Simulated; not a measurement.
**CH3FOSi: single points with varied inputs**

Aim: run CH3FOSi under a spread of inputs, and see what each costs and gives.

Computed with an electronic-structure code, Gaussian basis. Level: the settings change from run to run.

### Step 1. The molecule

The geometry comes from an earlier relaxation with PBE0-D4 in a triple-zeta def2 set; it is a stationary point, not always the lowest conformer.

SMILES `O=C[SiH2]F`, 7 atoms, charge 0, spin multiplicity 1.

Atoms are counted from 1 here; the program's logs count them from 0.

Bond lengths: O1–C2 1.206 Å, C2–Si3 1.917 Å, C2–H5 1.115 Å, Si3–F4 1.600 Å, Si3–H6 1.480 Å, Si3–H7 1.480 Å. Angles: O1–C2–Si3 117.9°, O1–C2–H5 120.1°, Si3–C2–H5 122.0°, C2–Si3–F4 109.7°, C2–Si3–H6 108.7°, C2–Si3–H7 108.6°, F4–Si3–H6 109.1°, F4–Si3–H7 109.1°, H6–Si3–H7 111.7°.

### Step 2. revPBE0/def2-SVPD

This run has charge +1, multiplicity 2, atoms shaken by 0.08 Å, a point charge of 0.50 e beside it, high accuracy, the search for lower states set to full.

Input file in.yaml:

```yaml
crystal:
  periodic: [false, false, false]
  atoms:
    - {symbol: O, position_ang: [0.652509, -1.701225, 0.929730]}
    - {symbol: C, position_ang: [0.142903, -1.121683, 0.003978]}
    - {symbol: Si, position_ang: [0.040545, 0.807644, 0.022650]}
    - {symbol: F, position_ang: [-0.636309, 1.423657, -1.355951]}
    - {symbol: H, position_ang: [0.078796, -1.654584, -0.805516]}
    - {symbol: H, position_ang: [-1.262611, 0.913624, 1.117760]}
    - {symbol: H, position_ang: [1.109242, 1.270250, 0.495177]}
basis:
  gaussian: {orbitals: def2-SVPD, point_charges: [{charge: 0.50, position_ang: [5.924, 0.380, 0.317]}]}
total_charge: 1
magnetization: {spin_polarized: true, initial_magnetization: 1}
hamiltonian: {xc: {name: revPBE0}}
accuracy: high
scf: {lower_state_search: full}
output: {forces: true}
```

Started as:

```bash
> dft run in.yaml --threads 2 --pin off --events-out ev --progress --plain --max-ram 4352MiB
```

Log (excerpt; [...] marks lines left out):

```text
Functional definition: revPBE0
  name "revPBE0"
  cite "Zhang & Yang, Phys. Rev. Lett. 80, 890 (1998) doi:10.1103/PhysRevLett.80.890"
  cite "Adamo & Barone, J. Chem. Phys. 110, 6158 (1999) doi:10.1063/1.478522"
  cite "Perdew, Burke & Ernzerhof, Phys. Rev. Lett. 77, 3865 (1996) doi:10.1103/PhysRevLett.77.3865"
[...]
2249 factors; integrals over basis functions are off by at most 3.4e-9 eV
[...]
mean field -13704.24664795 eV, -503.6217752401 hartree, gradient 4.3e-8 eV, S^2 0.758006; 4 other end points of the search recorded, 0 dependent functions left out
[...]
reference -13704.24665223 eV, -503.6217753974 hartree; 20, 19 occupied and 94, 95 virtual orbitals, 2249 factors
Total energy: -13704.24665223 eV, -503.6217753974 hartree
Atom 0 at     0.652509    -1.701225     0.929730 Å, force    -0.921016     0.940784    -0.644901 eV/Å
Atom 1 at     0.142903    -1.121683     0.003978 Å, force     2.592552     1.391819     6.522949 eV/Å
Atom 2 at     0.040545     0.807644     0.022650 Å, force    -9.899430     0.209466    -1.391981 eV/Å
Atom 3 at    -0.636309     1.423657    -1.355951 Å, force     1.321787    -0.967269     1.082539 eV/Å
Atom 4 at     0.078796    -1.654584    -0.805516 Å, force    -1.367426    -3.613908    -6.234915 eV/Å
Atom 5 at    -1.262611     0.913624     1.117760 Å, force     1.839182    -0.410680    -1.424333 eV/Å
Atom 6 at     1.109242     1.270250     0.495177 Å, force     6.231823     2.430420     2.079713 eV/Å
Dipole moment:     0.179038    -0.473242     0.212269 e Å
```

Run time: 25 s. Hardware: 2 threads of AMD EPYC 7B13, shared host; peak memory 0.67 GiB.

Largest force 9.999 eV/Å, ⟨S²⟩ 0.758.

### Step 3. wB97X-V/6-31++G**

Input file in.yaml:

```yaml
crystal:
  periodic: [false, false, false]
  atoms:
    - {symbol: O, position_ang: [0.583223, -1.732483, 0.865457]}
    - {symbol: C, position_ang: [0.178529, -1.135882, -0.101619]}
    - {symbol: Si, position_ang: [-0.104850, 0.753188, 0.062217]}
    - {symbol: F, position_ang: [-0.638922, 1.341154, -1.326283]}
    - {symbol: H, position_ang: [-0.019513, -1.682572, -1.052762]}
    - {symbol: H, position_ang: [-1.122375, 0.990370, 1.111028]}
    - {symbol: H, position_ang: [1.185206, 1.398127, 0.396062]}
basis:
  gaussian: {orbitals: "6-31++G**"}
hamiltonian: {xc: {name: wB97X-V}}
output: {forces: true}
```

Launched as before.

Log (excerpt; [...] marks lines left out):

```text
Functional definition: wB97X-V
  name "wB97X-V"
  cite "Mardirossian & Head-Gordon, Phys. Chem. Chem. Phys. 16, 9904 (2014) doi:10.1039/C3CP54374A"
  cite "Becke, J. Chem. Phys. 107, 8554 (1997) doi:10.1063/1.475007"
  cite "Vydrov & Van Voorhis, J. Chem. Phys. 133, 244103 (2010) doi:10.1063/1.3521275"
[...]
      + integral(e_c_pw_opposite_spin*poly(b97_u_opposite, cos0, cos1)) + vv10(b, c)
848 factors; integrals over basis functions are off by at most 1.0e-3 eV
239 factors; integrals over basis functions are off by at most 1.5e-5 eV
[...]
mean field -13724.66616373 eV, -504.3721786042 hartree, gradient 2.9e-5 eV, S^2 0.000000; 0 other end points of the search recorded, 0 dependent functions left out
[...]
reference -13724.66615994 eV, -504.3721784649 hartree; 20, 20 occupied and 78, 78 virtual orbitals, 848 factors
Total energy: -13724.66615994 eV, -504.3721784649 hartree
Atom 0 at     0.583223    -1.732483     0.865457 Å, force     0.363662    -0.569334     0.847205 eV/Å
Atom 1 at     0.178529    -1.135882    -0.101619 Å, force    -0.354346     0.465710    -0.869832 eV/Å
Atom 2 at    -0.104850     0.753188     0.062217 Å, force     0.318880    -0.176427     0.923596 eV/Å
Atom 3 at    -0.638922     1.341154    -1.326283 Å, force    -0.329363     0.328435    -0.875154 eV/Å
Atom 4 at    -0.019513    -1.682572    -1.052762 Å, force     0.004080    -0.031512    -0.007723 eV/Å
Atom 5 at    -1.122375     0.990370     1.111028 Å, force     0.000016    -0.008493    -0.009590 eV/Å
Atom 6 at     1.185206     1.398127     0.396062 Å, force    -0.002929    -0.008378    -0.008502 eV/Å
Dipole moment:    -0.066110     0.158316    -0.123076 e Å
```

Wall time 4.3 s (2 threads of AMD EPYC 7B13, shared host); peak memory 0.34 GiB.

Largest force 1.084 eV/Å, dipole 1.01 D.

### Step 4. wB97X/ANO-RCC-VTZP

Set apart from the defaults: charge -1, multiplicity 2, high accuracy, the search for lower states set to full.

Changes to in.yaml since step 3:

```diff
@@ -11,4 +11,8 @@
 basis:
-  gaussian: {orbitals: "6-31++G**"}
-hamiltonian: {xc: {name: wB97X-V}}
+  gaussian: {orbitals: ANO-RCC-VTZP}
+total_charge: -1
+magnetization: {spin_polarized: true, initial_magnetization: 1}
+hamiltonian: {xc: {name: wB97X}}
+accuracy: high
+scf: {lower_state_search: full}
 output: {forces: true}
```

The command is unchanged.

Log (excerpt; [...] marks lines left out):

```text
Functional definition: wB97X
  name "wB97X"
  cite "Chai & Head-Gordon, J. Chem. Phys. 128, 084106 (2008) doi:10.1063/1.2834918"
  cite "Becke, J. Chem. Phys. 107, 8554 (1997) doi:10.1063/1.475007"
[...]
  # The coefficients of nought are those of the uniform gas.
[...]
      + exact_x_lr(omega)
[...]
      + integral(e_c_pw_opposite_spin*poly(b97_u_opposite, 1, cos1, cos2, cos3, cos4))
3126 factors; integrals over basis functions are off by at most 3.4e-9 eV
530 factors; integrals over basis functions are off by at most 1.5e-9 eV
[...]
mean field -13750.28714619 eV, -505.3137323431 hartree, gradient 9.1e-8 eV, S^2 0.753890; 7 other end points of the search recorded, 0 dependent functions left out
[...]
reference -13750.28714183 eV, -505.3137321828 hartree; 21, 20 occupied and 145, 146 virtual orbitals, 3126 factors
Total energy: -13750.28714183 eV, -505.3137321828 hartree
Relativity: scalar
Atom 0 at     0.583223    -1.732483     0.865457 Å, force     2.091780    -3.041253     5.021763 eV/Å
Atom 1 at     0.178529    -1.135882    -0.101619 Å, force    -2.135742     4.306723    -4.439165 eV/Å
Atom 2 at    -0.104850     0.753188     0.062217 Å, force     0.734483    -3.961496     0.107488 eV/Å
Atom 3 at    -0.638922     1.341154    -1.326283 Å, force    -0.495518     1.062640    -0.993531 eV/Å
Atom 4 at    -0.019513    -1.682572    -1.052762 Å, force    -0.109167     0.229306    -0.221703 eV/Å
Atom 5 at    -1.122375     0.990370     1.111028 Å, force    -0.121665     0.687870     0.287021 eV/Å
Atom 6 at     1.185206     1.398127     0.396062 Å, force     0.035830     0.716210     0.238127 eV/Å
Dipole moment:    -0.252586     0.830463    -0.341491 e Å
```

Wall time 3.9 min (2 threads of AMD EPYC 7B13, shared host); peak memory 1.6 GiB.

Largest force 6.543 eV/Å, ⟨S²⟩ 0.754.

### Step 5. B3LYP5/cc-pVTZ-DK

Set apart from the defaults: multiplicity 3, atoms shaken by 0.15 Å, high accuracy.

Input file in.yaml:

```yaml
crystal:
  periodic: [false, false, false]
  atoms:
    - {symbol: O, position_ang: [0.711462, -1.820813, 0.904154]}
    - {symbol: C, position_ang: [0.261610, -0.857049, -0.285707]}
    - {symbol: Si, position_ang: [-0.136352, 0.792700, -0.123021]}
    - {symbol: F, position_ang: [-0.576783, 1.427096, -1.561303]}
    - {symbol: H, position_ang: [0.016505, -1.565062, -1.103529]}
    - {symbol: H, position_ang: [-1.134977, 0.872594, 1.005796]}
    - {symbol: H, position_ang: [0.869663, 1.377021, 0.424966]}
basis:
  gaussian: {orbitals: cc-pVTZ-DK}
magnetization: {spin_polarized: true, initial_magnetization: 2}
hamiltonian: {xc: {name: B3LYP5}}
accuracy: high
output: {forces: true}
```

Same command.

Log (excerpt; [...] marks lines left out):

```text
Functional definition: B3LYP5
  name "B3LYP5"
  cite "Stephens, Devlin, Chabalowski & Frisch, J. Phys. Chem. 98, 11623 (1994) doi:10.1021/j100096a001"
  cite "Becke, Phys. Rev. A 38, 3098 (1988) doi:10.1103/PhysRevA.38.3098"
  cite "Lee, Yang & Parr, Phys. Rev. B 37, 785 (1988) doi:10.1103/PhysRevB.37.785"
  cite "Vosko, Wilk & Nusair, Can. J. Phys. 58, 1200 (1980) doi:10.1139/p80-159"
[...]
2884 factors; integrals over basis functions are off by at most 3.4e-9 eV
[...]
mean field -13743.50156514 eV, -505.0643668389 hartree, gradient 7.3e-8 eV, S^2 2.007131; 2 other end points of the search recorded, 0 dependent functions left out
[...]
reference -13743.50160285 eV, -505.0643682246 hartree; 21, 19 occupied and 145, 147 virtual orbitals, 2884 factors
Total energy: -13743.50160285 eV, -505.0643682246 hartree
Relativity: scalar
Atom 0 at     0.711462    -1.820813     0.904154 Å, force    -1.470793     3.451917    -3.768611 eV/Å
Atom 1 at     0.261610    -0.857049    -0.285707 Å, force     1.899457    -7.833449     1.996809 eV/Å
Atom 2 at    -0.136352     0.792700    -0.123021 Å, force    -4.815399     1.082927    -0.632877 eV/Å
Atom 3 at    -0.576783     1.427096    -1.561303 Å, force     0.125166    -0.391036     0.807420 eV/Å
Atom 4 at     0.016505    -1.565062    -1.103529 Å, force     0.229456     0.467983     0.512266 eV/Å
Atom 5 at    -1.134977     0.872594     1.005796 Å, force    -0.381731     0.247750    -0.673067 eV/Å
Atom 6 at     0.869663     1.377021     0.424966 Å, force     4.413843     2.973907     1.758060 eV/Å
Dipole moment:    -0.026045     0.016658    -0.082271 e Å
```

Wall time 19 s (2 threads of AMD EPYC 7B13, shared host); peak memory 0.89 GiB.

Largest force 8.304 eV/Å, dipole 0.42 D, ⟨S²⟩ 2.007.

### Step 6. PBE0-DH/STO-3G

Options: density fitting with cc-pVTZ-jkfit.

Input file in.yaml:

```yaml
crystal:
  periodic: [false, false, false]
  atoms:
    - {symbol: O, position_ang: [0.583223, -1.732483, 0.865457]}
    - {symbol: C, position_ang: [0.178529, -1.135882, -0.101619]}
    - {symbol: Si, position_ang: [-0.104850, 0.753188, 0.062217]}
    - {symbol: F, position_ang: [-0.638922, 1.341154, -1.326283]}
    - {symbol: H, position_ang: [-0.019513, -1.682572, -1.052762]}
    - {symbol: H, position_ang: [-1.122375, 0.990370, 1.111028]}
    - {symbol: H, position_ang: [1.185206, 1.398127, 0.396062]}
basis:
  gaussian: {orbitals: STO-3G, fitting: {mean_field: cc-pVTZ-jkfit}}
hamiltonian: {xc: {name: PBE0-DH}}
```

The command is unchanged.

Log (excerpt; [...] marks lines left out):

```text
Functional definition: PBE0-DH
  name "PBE0-DH"
  cite "Brémond & Adamo, J. Chem. Phys. 135, 024106 (2011) doi:10.1063/1.3604569"
  cite "Perdew, Burke & Ernzerhof, Phys. Rev. Lett. 77, 3865 (1996) doi:10.1103/PhysRevLett.77.3865"
[...]
448 factors; integrals over basis functions are off by at most 8.5e-4 eV
[...]
mean field -13543.22181597 eV, -497.7042218115 hartree, gradient 4.0e-6 eV, S^2 0.000000; 0 other end points of the search recorded, 0 dependent functions left out
8 core orbitals not correlated: weight in the atoms' cores, before any rotation towards them, 1.000 or more for the frozen orbitals, at most 0.000 for the correlated occupied ones
reference -13543.22182376 eV, -497.7042220977 hartree; 12, 12 occupied and 7, 7 virtual orbitals, 448 factors
second order -6.19754314 eV of doubles, -0.00000000 eV of singles
Total energy: -13543.99651665 eV, -497.7326915364 hartree
```

It took 0.5 s on 2 threads of AMD EPYC 7B13, shared host; peak memory 0.34 GiB.

### Step 7. B3LYP5/aug-pcseg-2

Options: charge +1, multiplicity 2.

Changes to in.yaml since step 6:

```diff
@@ -11,3 +11,5 @@
 basis:
-  gaussian: {orbitals: STO-3G, fitting: {mean_field: cc-pVTZ-jkfit}}
-hamiltonian: {xc: {name: PBE0-DH}}
+  gaussian: {orbitals: aug-pcseg-2}
+total_charge: 1
+magnetization: {spin_polarized: true, initial_magnetization: 1}
+hamiltonian: {xc: {name: B3LYP5}}
```

The command is unchanged.

Log (excerpt; [...] marks lines left out):

```text
Functional definition: B3LYP5
  name "B3LYP5"
  cite "Stephens, Devlin, Chabalowski & Frisch, J. Phys. Chem. 98, 11623 (1994) doi:10.1021/j100096a001"
  cite "Becke, Phys. Rev. A 38, 3098 (1988) doi:10.1103/PhysRevA.38.3098"
  cite "Lee, Yang & Parr, Phys. Rev. B 37, 785 (1988) doi:10.1103/PhysRevB.37.785"
  cite "Vosko, Wilk & Nusair, Can. J. Phys. 58, 1200 (1980) doi:10.1139/p80-159"
[...]
1121 factors; their error is unknown
[...]
mean field -13717.90456032 eV, -504.1236942621 hartree, gradient 6.0e-5 eV, S^2 0.756388; 0 other end points of the search recorded, 0 dependent functions left out
reference -13717.90481983 eV, -504.1237037987 hartree; 20, 19 occupied and 237, 238 virtual orbitals, 1121 factors
Total energy: -13717.90481983 eV, -504.1237037987 hartree
```

Run time: 9 s. Hardware: 2 threads of AMD EPYC 7B13, shared host; peak memory 0.76 GiB.

⟨S²⟩ 0.756.

### Step 8. B3LYP/ANO-RCC-VTZP

This run has unrestricted orbitals, a grid of angular degree 23.

Changes to in.yaml since step 7:

```diff
@@ -11,5 +11,4 @@
 basis:
-  gaussian: {orbitals: aug-pcseg-2}
-total_charge: 1
-magnetization: {spin_polarized: true, initial_magnetization: 1}
-hamiltonian: {xc: {name: B3LYP5}}
+  gaussian: {orbitals: ANO-RCC-VTZP, final_grid: {core_spheres: 8, valence_spheres: 7, degree: 23}}
+magnetization: {spin_polarized: true, initial_magnetization: 0}
+hamiltonian: {xc: {name: B3LYP}}
```

Same command.

Log (excerpt; [...] marks lines left out):

```text
Functional definition: B3LYP
  name "B3LYP"
  cite "Stephens, Devlin, Chabalowski & Frisch, J. Phys. Chem. 98, 11623 (1994) doi:10.1021/j100096a001"
  cite "Becke, Phys. Rev. A 38, 3098 (1988) doi:10.1103/PhysRevA.38.3098"
  cite "Lee, Yang & Parr, Phys. Rev. B 37, 785 (1988) doi:10.1103/PhysRevB.37.785"
  cite "Vosko, Wilk & Nusair, Can. J. Phys. 58, 1200 (1980) doi:10.1139/p80-159"
[...]
1169 factors; their error is unknown
[...]
mean field -13752.73120569 eV, -505.4035498732 hartree, gradient 4.0e-5 eV, S^2 0.000000; 0 other end points of the search recorded, 0 dependent functions left out
reference -13752.73150101 eV, -505.4035607259 hartree; 20, 20 occupied and 146, 146 virtual orbitals, 1169 factors
Total energy: -13752.73150101 eV, -505.4035607259 hartree
Relativity: scalar
```

Wall time 4 s (2 threads of AMD EPYC 7B13, shared host); peak memory 0.48 GiB.

⟨S²⟩ 0.000.

### Step 9. r2SCAN/def2-mTZVPP

Options: unrestricted orbitals, D3(BJ) with three-body dispersion.

Changes to in.yaml since step 8:

```diff
@@ -11,4 +11,5 @@
 basis:
-  gaussian: {orbitals: ANO-RCC-VTZP, final_grid: {core_spheres: 8, valence_spheres: 7, degree: 23}}
+  gaussian: {orbitals: def2-mTZVPP}
 magnetization: {spin_polarized: true, initial_magnetization: 0}
-hamiltonian: {xc: {name: B3LYP}}
+hamiltonian: {xc: {name: r2SCAN}, dispersion: d3bjatm}
+output: {forces: true}
```

Same command.

Log (excerpt; [...] marks lines left out):

```text
Functional definition: r2SCAN
  name "r2SCAN"
  cite "Furness, Kaplan, Ning, Perdew & Sun, J. Phys. Chem. Lett. 11, 8208 (2020) doi:10.1021/acs.jpclett.0c02405"
  cite "Furness, Kaplan, Ning, Perdew & Sun, J. Phys. Chem. Lett. 11, 9248 (2020) doi:10.1021/acs.jpclett.0c03077"
  parent r2scan
[...]
905 factors; their error is unknown
[...]
mean field -13727.02882558 eV, -504.4590048259 hartree, gradient 2.1e-5 eV, S^2 0.000000; 0 other end points of the search recorded, 0 dependent functions left out
[...]
reference -13727.02883651 eV, -504.4590052274 hartree; 20, 20 occupied and 89, 89 virtual orbitals, 905 factors
Total energy: -13727.05891432 eV, -504.4601105665 hartree
Atom 0 at     0.583223    -1.732483     0.865457 Å, force     0.241020    -0.360091     0.570374 eV/Å
Atom 1 at     0.178529    -1.135882    -0.101619 Å, force    -0.205050     0.316507    -0.472883 eV/Å
Atom 2 at    -0.104850     0.753188     0.062217 Å, force     0.089838    -0.025199     0.270722 eV/Å
Atom 3 at    -0.638922     1.341154    -1.326283 Å, force    -0.116418     0.142000    -0.294180 eV/Å
Atom 4 at    -0.019513    -1.682572    -1.052762 Å, force    -0.015372    -0.060628    -0.087060 eV/Å
Atom 5 at    -1.122375     0.990370     1.111028 Å, force     0.023476    -0.002975     0.000080 eV/Å
Atom 6 at     1.185206     1.398127     0.396062 Å, force    -0.017494    -0.009614     0.012947 eV/Å
Dipole moment:    -0.062004     0.142809    -0.118668 e Å
```

Wall time 3.7 s (2 threads of AMD EPYC 7B13, shared host); peak memory 0.34 GiB.

Largest force 0.716 eV/Å, dipole 0.94 D, ⟨S²⟩ 0.000.

### Step 10. r2SCAN0/def2-mTZVP

Options: atoms shaken by 0.08 Å.

Input file in.yaml:

```yaml
crystal:
  periodic: [false, false, false]
  atoms:
    - {symbol: O, position_ang: [0.519139, -1.560740, 0.781024]}
    - {symbol: C, position_ang: [0.218610, -1.017771, -0.114893]}
    - {symbol: Si, position_ang: [-0.086555, 0.710006, 0.149250]}
    - {symbol: F, position_ang: [-0.510393, 1.419883, -1.424925]}
    - {symbol: H, position_ang: [0.073592, -1.537330, -1.092706]}
    - {symbol: H, position_ang: [-1.198362, 1.053758, 1.116515]}
    - {symbol: H, position_ang: [1.097640, 1.544298, 0.486115]}
basis:
  gaussian: {orbitals: def2-mTZVP}
hamiltonian: {xc: {name: r2SCAN0}}
output: {forces: true}
```

Same command.

Log (excerpt; [...] marks lines left out):

```text
Functional definition: r2SCAN0
  name "r2SCAN0"
  cite "Bursch, Neugebauer, Ehlert & Grimme, J. Chem. Phys. 156, 134105 (2022) doi:10.1063/5.0086040"
  cite "Furness, Kaplan, Ning, Perdew & Sun, J. Phys. Chem. Lett. 11, 8208 (2020) doi:10.1021/acs.jpclett.0c02405"
  cite "Furness, Kaplan, Ning, Perdew & Sun, J. Phys. Chem. Lett. 11, 9248 (2020) doi:10.1021/acs.jpclett.0c03077"
  parent r2scan
[...]
834 factors; their error is unknown
[...]
mean field -13724.29271017 eV, -504.3584544389 hartree, gradient 6.5e-6 eV, S^2 0.000000; 0 other end points of the search recorded, 0 dependent functions left out
[...]
reference -13724.29271809 eV, -504.3584547302 hartree; 20, 20 occupied and 73, 73 virtual orbitals, 834 factors
Total energy: -13724.29271809 eV, -504.3584547302 hartree
Atom 0 at     0.519139    -1.560740     0.781024 Å, force     4.419481    -8.011485    12.547251 eV/Å
Atom 1 at     0.218610    -1.017771    -0.114893 Å, force    -3.821436     4.496059   -12.054988 eV/Å
Atom 2 at    -0.086555     0.710006     0.149250 Å, force    -1.653510     5.985342    -2.933153 eV/Å
Atom 3 at    -0.510393     1.419883    -1.424925 Å, force     0.573600    -1.460829     3.013415 eV/Å
Atom 4 at     0.073592    -1.537330    -1.092706 Å, force     0.026120     0.048475    -0.358343 eV/Å
Atom 5 at    -1.198362     1.053758     1.116515 Å, force     0.443255    -0.515791    -0.420849 eV/Å
Atom 6 at     1.097640     1.544298     0.486115 Å, force     0.012490    -0.541771     0.206668 eV/Å
Dipole moment:     0.034709    -0.161105     0.212209 e Å
```

Wall time 2.1 s (2 threads of AMD EPYC 7B13, shared host); peak memory 0.34 GiB.

Largest force 15.529 eV/Å, dipole 1.29 D.

### Step 11. The runs in one table

```tsv
level	charge	multiplicity	geometry	functions	energy (eV)	time
revPBE0/def2-SVPD	1	2	shaken, point charge	114	-13704.247	25 s
wB97X-V/6-31++G**	0	1	relaxed	98	-13724.666	4.3 s
wB97X/ANO-RCC-VTZP	-1	2	relaxed	166	-13750.287	3.9 min
B3LYP5/cc-pVTZ-DK	0	3	shaken	166	-13743.502	19 s
PBE0-DH/STO-3G	0	1	relaxed	27	-13543.997	0.5 s
B3LYP5/aug-pcseg-2	1	2	relaxed	257	-13717.905	9 s
B3LYP/ANO-RCC-VTZP	0	1	relaxed	166	-13752.732	4 s
r2SCAN/def2-mTZVPP	0	1	relaxed	109	-13727.059	3.7 s
r2SCAN0/def2-mTZVP	0	1	shaken	93	-13724.293	2.1 s
```

### Step 12. Summary of results

```
                                         quantity                        value
                                             runs                            9
                                         quickest        PBE0-DH/STO-3G, 0.5 s
                                          slowest  wB97X/ANO-RCC-VTZP, 3.9 min
spread of total energies, same state and geometry                     208.7 eV
                  dipole, same state and geometry               0.94 to 1.01 D
```

**Reading.** wB97X/ANO-RCC-VTZP took 473 times as long as PBE0-DH/STO-3G. The jobs differ in tasks and options as well as level. The totals spread over 209 eV; they can't be compared across methods or bases. Some of these runs are scalar-relativistic and others not, which shifts the totals of all-electron atoms past neon by eV; core potentials, where a basis has them, take the core out of the total altogether. At the PBE0-D4/def2-TZVP geometry and in the same state, runs without warnings or point charges leave forces up to 1.08 eV/Å (wB97X-V/6-31++G**), against 15.5 eV/Å where the atoms were moved.
